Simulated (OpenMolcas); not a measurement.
# Au³⁺ among point charges: CASSCF and CASPT2 levels and susceptibility

How does a field of 6 point charges split the states of Au³⁺, and what χT follows?

Program: OpenMolcas 26.06. Level of theory: state-averaged CASSCF and CASPT2, spin-orbit coupling by RASSI with atomic mean-field integrals. These are calculated values, not measurements, unless marked.

### Step 1. The atom as given

* Species: Au³⁺ (gold, Z = 79, 76 electrons)
* Basis: ANO-RCC-VDZP [7s6p4d2f], 59 functions
* Scalar Hamiltonian: DKH2, point nucleus
* Inactive shells: 1s 2s 2p 3s 3p 3d 4s 4p 4d 4f 5s 5p
* Active space: 8 electrons in 5 orbitals (5d)
* Some configurations of this space: 5d⁸
* Orbitals: optimised for each spin and parity, averaged over all roots

Outer shells as boxes (Hund's rule):

5d8
```
5d [↑↓][↑↓][↑↓][↑ ][↑ ]
```

The ion sits among 6 point charges of -1.7 e arranged as a tetragonal octahedron (D4h), 2.17 Å from the ion, with the axial distance 2.040 Å.

The work runs as a chain of OpenMolcas steps in one folder; each step below is one input file. Labels, J, g values, rates, χT and fits are worked out afterwards by a script from the matrices that RASSI stores. The input lists half of the charges; inversion (Group=XYZ) makes the rest.

### Step 2. GATEWAY and SEWARD: basis and integrals

The input, a.inp:

```
&GATEWAY
Coord
1

Au 0.0 0.0 0.0
Basis=ANO-RCC-VDZP
Group=XYZ
NoMove
AngMom=0.0 0.0 0.0
AMFI
XField
3 Angstrom 0
2.170000 0.000000 0.000000 -1.700000
0.000000 2.170000 0.000000 -1.700000
0.000000 0.000000 2.039800 -1.700000
&SEWARD
```

Started as:

```sh
> OMP_NUM_THREADS=1 MOLCAS_MEM=1689 MOLCAS_PROJECT=a pymolcas a.inp > a.log
```

Standard output:

```text
Basis set label: AU.ANO-RCC...7S6P4D2F.

      Electronic valence basis set:
      ------------------
      Associated Effective Charge  79.000000 au
      Associated Actual Charge     79.000000 au
      Nuclear Model: Point charge

      Shell  nPrim  nBasis  Cartesian Spherical Contaminant
         s      24       7        X
         p      21       6        X
         d      15       4                 X
         f      11       2                 X
                  Relativistic Douglas-Kroll-Hess integrals:
                    - DKH order of Hamiltonian: 2
                    - DKH order of Properties : 0
                  Atomic mean-field integrals
```

### Step 3. Reference wave functions, triplets of even parity, 10 roots

The input, a.inp:

```
&RASSCF
FileOrb=start.orb
Symmetry=1
Spin=3
nActEl=8 0 0
Inactive=15 19
Ras2=5 0
CIRoot=10 10 1
SDav=10
CIMx=300
Iter=120 100
PrWF=0.3
OrbListing=Nothing
MaxOrb=0
>>> COPY $Project.JobIph JOB001
```

Started as:

```sh
> OMP_NUM_THREADS=1 MOLCAS_MEM=1689 MOLCAS_PROJECT=a pymolcas a.inp > a.log
```

start.orb holds the contracted functions of the basis, ordered by shell, or the orbitals of the step before.

Standard output, shortened:

```text
[...]
      Number of active orbitals                  5
[...]
      Spin quantum number                      1.0
[...]
      Active orbitals                            5   0
[...]
      Number of CSFs                            10
      Number of root(s) required                10
[...]
      Convergence after 10 iterations
[...]
      Natural orbitals and occupation numbers for root  1
      sym 1:   2.000000   2.000000   1.000000   1.000000   2.000000
      Natural orbitals and occupation numbers for root  2
      sym 1:   1.000000   2.000000   1.000000   2.000000   2.000000
      Natural orbitals and occupation numbers for root  3
      sym 1:   2.000000   1.044108   1.955892   1.955892   1.044108
::    RASSCF root number  1 Total energy: -18999.15442418
::    RASSCF root number  2 Total energy: -18999.12778959
::    RASSCF root number  3 Total energy: -18999.12542919
[...]
::    RASSCF root number  7 Total energy: -18999.10395961
::    RASSCF root number  8 Total energy: -18999.05564160
::    RASSCF root number  9 Total energy: -18999.05564160
::    RASSCF root number 10 Total energy: -18999.04817575
```

### Step 4. Reference wave functions, singlets of even parity, 15 roots

The input, a.inp:

```
&RASSCF
FileOrb=start.orb
Symmetry=1
Spin=1
nActEl=8 0 0
Inactive=15 19
Ras2=5 0
CIRoot=15 15 1
SDav=15
CIMx=300
Iter=120 100
PrWF=0.3
OrbListing=Nothing
MaxOrb=0
>>> COPY $Project.JobIph JOB002
```

Started as:

```sh
> OMP_NUM_THREADS=1 MOLCAS_MEM=1689 MOLCAS_PROJECT=a pymolcas a.inp > a.log
```

Standard output, shortened:

```text
[...]
      Number of active orbitals                  5
[...]
      Spin quantum number                      0.0
[...]
      Active orbitals                            5   0
[...]
      Number of CSFs                            15
      Number of root(s) required                15
[...]
      Convergence after  7 iterations
[...]
      Natural orbitals and occupation numbers for root  1
      sym 1:   1.998425   1.998425   0.590079   1.503499   1.909572
      Natural orbitals and occupation numbers for root  2
      sym 1:   1.943976   1.943976   1.056024   1.056024   2.000000
      Natural orbitals and occupation numbers for root  3
      sym 1:   1.360419   1.360419   2.000000   1.639581   1.639581
::    RASSCF root number  1 Total energy: -18999.09304481
::    RASSCF root number  2 Total energy: -18999.08626259
::    RASSCF root number  3 Total energy: -18999.06472050
[...]
::    RASSCF root number 12 Total energy: -18999.01744379
::    RASSCF root number 13 Total energy: -18999.01744379
::    RASSCF root number 14 Total energy: -18999.01689914
::    RASSCF root number 15 Total energy: -18998.90198926
```

### Step 5. State interaction with spin-orbit coupling

The input, a.inp:

```
&RASSI
NrOfJobIphs=2 10 15
1 2 3 4 5 6 7 8 9 10
1 2 3 4 5 6 7 8 9 10 11 12 13 14 15
IphNames
JOB001
JOB002
EJob
SpinOrbit
DIPRint=1.0
SOCoupling=1000.0
Subsets=2
Property=9
'ANGMOM' 1 'ANGMOM' 2 'ANGMOM' 3 'MLTPL  1' 1 'MLTPL  1' 2 'MLTPL  1' 3
'AMFI' 1 'AMFI' 2 'AMFI' 3
SOProperty=3
'ANGMOM' 1 'ANGMOM' 2 'ANGMOM' 3
```

Started as:

```sh
> OMP_NUM_THREADS=1 MOLCAS_MEM=1689 MOLCAS_PROJECT=a pymolcas a.inp > a.log
```

Standard output, shortened:

```text
SPIN-FREE ENERGIES:
  (Shifted by EMIN (a.u.) =     -18999.1544241841)
 SF State       Relative EMIN(au)   Rel lowest level(eV)    D:o, cm**(-1)      L_eff
     1             0.0000000000        0.0000000000              0.0000         3.0
     2             0.0266345972        0.7247643113           5845.6184         3.0
     3             0.0289949950        0.7889940094           6363.6658         3.0
     4             0.0289949950        0.7889940094           6363.6658         3.0
     5             0.0491515134        1.3374808148          10787.5103         2.9
     6             0.0491515134        1.3374808148          10787.5103         2.9
     7             0.0504645747        1.3732110343          11075.6939         3.0
    11             0.0613793754        1.6702178908          13471.2158         2.7
    12             0.0681615895        1.8547713402          14959.7397         2.5
    13             0.0897036842        2.4409615982          19687.6830         2.5
[...]
Eigenvalues of complex Hamiltonian:
   -----------------------------------
  (Shifted by EMIN (a.u.) =     -18999.1544241841)
 SO State       Relative EMIN(au)   Rel lowest level(eV)    D:o, cm**(-1)     J-value
     1            -0.0314668986        0.0000000000              0.0000         3.5
     2            -0.0311259179        0.0092785575             74.8366         3.0
     3            -0.0311259179        0.0092785571             74.8366         3.0
     4            -0.0130896060        0.5000716068           4033.3495         3.5
     5            -0.0108793556        0.5602155849           4518.4434         3.3
     6            -0.0077177755        0.6462465632           5212.3301         3.7
     7            -0.0077177754        0.6462465639           5212.3301         3.7
     8            -0.0010476425        0.8277501271           6676.2550         1.6
     9             0.0037971121        0.9595826157           7739.5557         2.4
    10             0.0194839487        1.3864431853          11182.4184         1.2
    11             0.0231052519        1.4849838662          11977.2026         2.3
[...]
```

Time for these steps: 6.8 s (1 thread, shared host).

States without spin-orbit coupling:

```
state  degeneracy  E (cm-1)  free-ion L (%)
  3B1           1         0         F (100)
  3B2           1      5846         F (100)
   3E           2      6364          F (99)
   3E           2     10788          F (92)
  3A2           1     11076          F (99)
  1A1           1     13471          D (71)
  1B1           1     14960          D (79)
   1E           2     19688          D (79)
  1B2           1     20013          D (90)
   3E           2     21680          P (91)
  3A2           1     23319          P (99)
  1A1           1     23384          G (89)
   1E           2     24275          G (90)
  1A2           1     27405         G (100)
  1B1           1     28125          G (79)
  1B2           1     28606          G (90)
   1E           2     30064          G (89)
  1A1           1     30183          G (80)
  1A1           1     55403          S (97)
```

With spin-orbit coupling:

```
E (cm-1)  Degeneracy  Label  2S+1               g
     0.0           1     B2     3                
    74.8           2      E     3  0.00 0.00 6.26
    4033           1     B1     3                
    4518           1     A1     3                
    5212           2      E     3  0.00 0.00 0.65
    6676           1     A2     3                
    7740           1     A1     3                
   11182           1     B1     3                
   11977           1     A1     3                
   12149           1     B2     3                
   13543           2      E     3  0.00 0.00 0.66
   16183           1     B1     3                
   17453           1     A2     3                
   18261           2      E     3  0.00 0.00 1.44
   19321           2      E     3  0.00 0.00 4.27
   19337           1     B2     3                
   23822           2      E     3  0.00 0.00 2.38
   24369           1     B2     3                
   27949           1     A1     3                
   29050           1     B1     3                
   29065           1     A1     3                
   29907           1     A1     1                
   31226           1     A2     3                
   31546           2      E     1  0.00 0.00 2.13
```

Principal g values are given for doublets only; a zero marks a field direction without first-order Zeeman splitting.

Powder χT (cm³ K/mol): 0.09 at 2 K, 0.23 at 5 K, 0.46 at 10 K, 0.92 at 20 K, 1.89 at 50 K, 2.33 at 100 K, 2.44 at 150 K, 2.49 at 200 K, 2.53 at 250 K, 2.55 at 300 K.

Orbitals of the lowest block (energies include the constant potential of the surroundings):

| shell | space | energy (hartree) | mean occupation | ⟨r²⟩ (bohr²) |
| --- | --- | --- | --- | --- |
| 1s | inactive | -2974.7437 | 2.000 | 0.000362 |
| 2s | inactive | -529.8617 | 2.000 | 0.00591 |
| 2p | inactive | -460.3754 | 6.000 | 0.00497 |
| 3s | inactive | -126.6676 | 2.000 | 0.0385 |
| 3p | inactive | -106.0376 | 6.000 | 0.0394 |
| 3d | inactive | -82.8231 | 10.000 | 0.0330 |
| 4s | inactive | -27.8988 | 2.000 | 0.187 |
| 4p | inactive | -20.9768 | 6.000 | 0.212 |
| 4d | inactive | -12.2633 | 10.000 | 0.242 |
| 4f | inactive | -2.6034 | 14.000 | 0.296 |
| 5s | inactive | -3.4820 | 2.000 | 0.991 |
| 5p | inactive | -1.5310 | 6.000 | 1.29 |
| 5d | RAS2 |  | 8.000 | 2.44 |

### Step 6. CASPT2: IPEA 0.25, imaginary shift 0.1 (closed shells correlated: 5s 5p)

The input, a.inp:

```
>>> COPY JOB001 $Project.JobIph
&CASPT2
Multistate=10 1 2 3 4 5 6 7 8 9 10
NoMult
Frozen=14 16
IPEA=0.25
Imaginary=0.1
MaxIter=60
WThr=0.0 0.3 0.05
PrWF=0.5
NoMix
>>> COPY JOB002 $Project.JobIph
&CASPT2
Multistate=15 1 2 3 4 5 6 7 8 9 10 11 12 13 14 15
NoMult
Frozen=14 16
IPEA=0.25
Imaginary=0.1
MaxIter=60
WThr=0.0 0.3 0.05
PrWF=0.5
NoMix
```

Standard output:

```text
Orbital specifications:
      -----------------------

      Symmetry species                           1   2
                                                ag  au
      Frozen orbitals                           14  16
      Inactive orbitals                          1   3
      Active orbitals                            5   0
      Secondary orbitals                         7  13
      Deleted orbitals                           0   0
      Number of basis functions                 27  32
Type of calculation                        SS-CASPT2
      Fock operator                              state-specific
      IPEA shift                                 0.25
      Real shift                                 0.00
      Imaginary shift                            0.10
      The input orbitals will be transformed to quasi-canonical
Reference energy:      -18999.1544241841
      E2 (Non-variational):      -0.2516479023
      Shift correction:          -0.0001333367
      E2 (Variational):          -0.2517812390
      Total energy:          -18999.4062054231
      Residual norm:              0.0000000752
      Reference weight:           0.94788
      Contributions to the CASPT2 correlation energy
      Active & Virtual Only:         -0.1365283525
      One Inactive Excited:          -0.0889224677
      Two Inactive Excited:          -0.0261970822
Reference energy:      -18999.1277895869
      E2 (Non-variational):      -0.2494159965
      Shift correction:          -0.0001304423
      E2 (Variational):          -0.2495464388
      Total energy:          -18999.3773360257
      Residual norm:              0.0000001536
      Reference weight:           0.94855
      Contributions to the CASPT2 correlation energy
      Active & Virtual Only:         -0.1349509070
      One Inactive Excited:          -0.0883606139
      Two Inactive Excited:          -0.0261044755
::    CASPT2 Root  1     Total energy: -18999.40620542
::    CASPT2 Root  2     Total energy: -18999.37733603
::    CASPT2 Root  3     Total energy: -18999.37544470
::    CASPT2 Root  4     Total energy: -18999.37544469
::    CASPT2 Root  5     Total energy: -18999.35667316
::    CASPT2 Root  6     Total energy: -18999.35667316
::    CASPT2 Root  7     Total energy: -18999.35314127
::    CASPT2 Root  8     Total energy: -18999.31375988
::    CASPT2 Root  9     Total energy: -18999.31375989
::    CASPT2 Root 10     Total energy: -18999.30590074
Orbital specifications:
      -----------------------

      Symmetry species                           1   2
                                                ag  au
      Frozen orbitals                           14  16
      Inactive orbitals                          1   3
      Active orbitals                            5   0
      Secondary orbitals                         7  13
      Deleted orbitals                           0   0
      Number of basis functions                 27  32
Type of calculation                        SS-CASPT2
      Fock operator                              state-specific
      IPEA shift                                 0.25
      Real shift                                 0.00
      Imaginary shift                            0.10
      The input orbitals will be transformed to quasi-canonical
Reference energy:      -18999.0930448087
      E2 (Non-variational):      -0.2586733054
      Shift correction:          -0.0001552285
      E2 (Variational):          -0.2588285338
      Total energy:          -18999.3518733426
      Residual norm:              0.0000004164
      Reference weight:           0.94538
      Contributions to the CASPT2 correlation energy
      Active & Virtual Only:         -0.1408815008
      One Inactive Excited:          -0.0884944168
      Two Inactive Excited:          -0.0292973878
Reference energy:      -18999.0862625946
      E2 (Non-variational):      -0.2605348031
      Shift correction:          -0.0001929293
      E2 (Variational):          -0.2607277324
      Total energy:          -18999.3469903269
      Residual norm:              0.0000003445
      Reference weight:           0.94358
      Contributions to the CASPT2 correlation energy
      Active & Virtual Only:         -0.1421889891
      One Inactive Excited:          -0.0887338924
      Two Inactive Excited:          -0.0296119216
::    CASPT2 Root  1     Total energy: -18999.35187334
::    CASPT2 Root  2     Total energy: -18999.34699033
::    CASPT2 Root  3     Total energy: -18999.32488311
::    CASPT2 Root  4     Total energy: -18999.32488311
::    CASPT2 Root  5     Total energy: -18999.32281012
::    CASPT2 Root  6     Total energy: -18999.30678143
::    CASPT2 Root  7     Total energy: -18999.30117750
::    CASPT2 Root  8     Total energy: -18999.30117749
::    CASPT2 Root  9     Total energy: -18999.28558270
::    CASPT2 Root 10     Total energy: -18999.28126080
::    CASPT2 Root 11     Total energy: -18999.27942083
::    CASPT2 Root 12     Total energy: -18999.27306136
::    CASPT2 Root 13     Total energy: -18999.27306330
::    CASPT2 Root 14     Total energy: -18999.27179280
::    CASPT2 Root 15     Total energy: -18999.17655120
```

This run: 2.4 s of run time, 1 thread, shared host.

SS-CASPT2: lowest energy less the reference's lowest, -0.2518 hartree; reference weights 0.942 to 0.949.

States without spin-orbit coupling:

| state | degeneracy | E (cm-1) | free-ion L (%) |
| --- | --- | --- | --- |
| 3B1 | 1 | 0 | F (100) |
| 3B2 | 1 | 6336 | F (100) |
| 3E | 2 | 6751 | F (99) |
| 3E | 2 | 10871 | F (92) |
| 3A2 | 1 | 11646 | F (99) |
| 1A1 | 1 | 11925 | D (71) |
| 1B1 | 1 | 12996 | D (79) |
| 1E | 2 | 17848 | D (79) |
| 1B2 | 1 | 18303 | D (90) |
| 3E | 2 | 20289 | P (91) |
| 1A1 | 1 | 21821 | G (89) |
| 3A2 | 1 | 22014 | P (99) |
| 1E | 2 | 23051 | G (90) |
| 1A2 | 1 | 26474 | G (100) |
| 1B1 | 1 | 27422 | G (79) |
| 1B2 | 1 | 27826 | G (90) |
| 1E | 2 | 29222 | G (89) |
| 1A1 | 1 | 29500 | G (80) |
| 1A1 | 1 | 50403 | S (97) |

With spin-orbit coupling:

```
E (cm-1)  Degeneracy  Label  2S+1               g
       0           1     B2     3                
      76           2      E     3  0.00 0.00 6.21
    4190           1     B1     3                
    4580           1     A1     3                
    5430           2      E     3  0.00 0.00 0.63
    6720           1     A2     3                
    7660           1     A1     3                
    9970           1     B1     1                
   11150           1     A1     3                
   11530           1     B2     3                
   12840           2      E     3  0.00 0.00 1.07
   16460           1     B1     3                
   17640           1     A2     3                
   18210           2      E     3  0.00 0.00 2.08
   18600           1     B2     3                
   19080           2      E     3  0.00 0.00 5.43
   23490           2      E     3  0.00 0.00 2.41
   23900           1     B2     3                
   26050           1     A1     3                
   27720           1     A1     3                
   27730           1     B1     3                
   29050           1     A1     3                
   29780           1     A2     3                
   30290           2      E     1  0.00 0.00 2.20
```

Powder χT (cm³ K/mol): 0.09 at 2 K, 0.23 at 5 K, 0.45 at 10 K, 0.91 at 20 K, 1.87 at 50 K, 2.30 at 100 K, 2.41 at 150 K, 2.47 at 200 K, 2.50 at 250 K, 2.53 at 300 K.

### Step 7. The methods side by side

A. CASSCF
B. SS-CASPT2, IPEA 0.25, imaginary shift 0.1 (closed shells correlated: 5s 5p)

| method | ground state | first state of that spin (cm-1) | first gap with spin-orbit (cm-1) | χT at 300 K |
| --- | --- | --- | --- | --- |
| A | 3B1 | 3B2 5846 | 74.8 | 2.55 |
| B | 3B1 | 3B2 6336 | 75.5 | 2.53 |

### Step 8. Outcome

| quantity | value |
| --- | --- |
| method | SS-CASPT2, IPEA 0.25, imaginary shift 0.1 (closed shells correlated: 5s 5p) |
| spin-free ground state | 3B1, 1-fold in its orbital part |
| first state of the same spin within the active space | 3B2 at 6340 cm⁻¹ |
| lowest level | 1-fold B2 |
| next level | 75.5 cm⁻¹ |
| χT at 300 K | 2.53 cm³ K/mol |
| effective moment at 300 K | 4.49 μB |

Cost by method:

| method | time of its own steps | time with the reference |
| --- | --- | --- |
| A. CASSCF | 6.8 s | 6.8 s |
| B. SS-CASPT2, IPEA 0.25, imaginary shift 0.1, +5s 5p | 2.4 s | 9.1 s |

Times are of one thread on a shared host.

In words: The spin-free ground state (3B1) comes to 100 % from free-ion F terms and keeps the highest spin of the shell. χT at 300 K is 2.53, against 1.00 cm³ K/mol for the spin alone, so orbital moment adds to it. The field of point charges can differ much from that of real complexes. This is an electrostatic model: the charges have no orbitals.

Of two timed runs behind this, the shorter took 2.4 s of wall time and the longer 6.8 s, on one thread (processor not recorded).
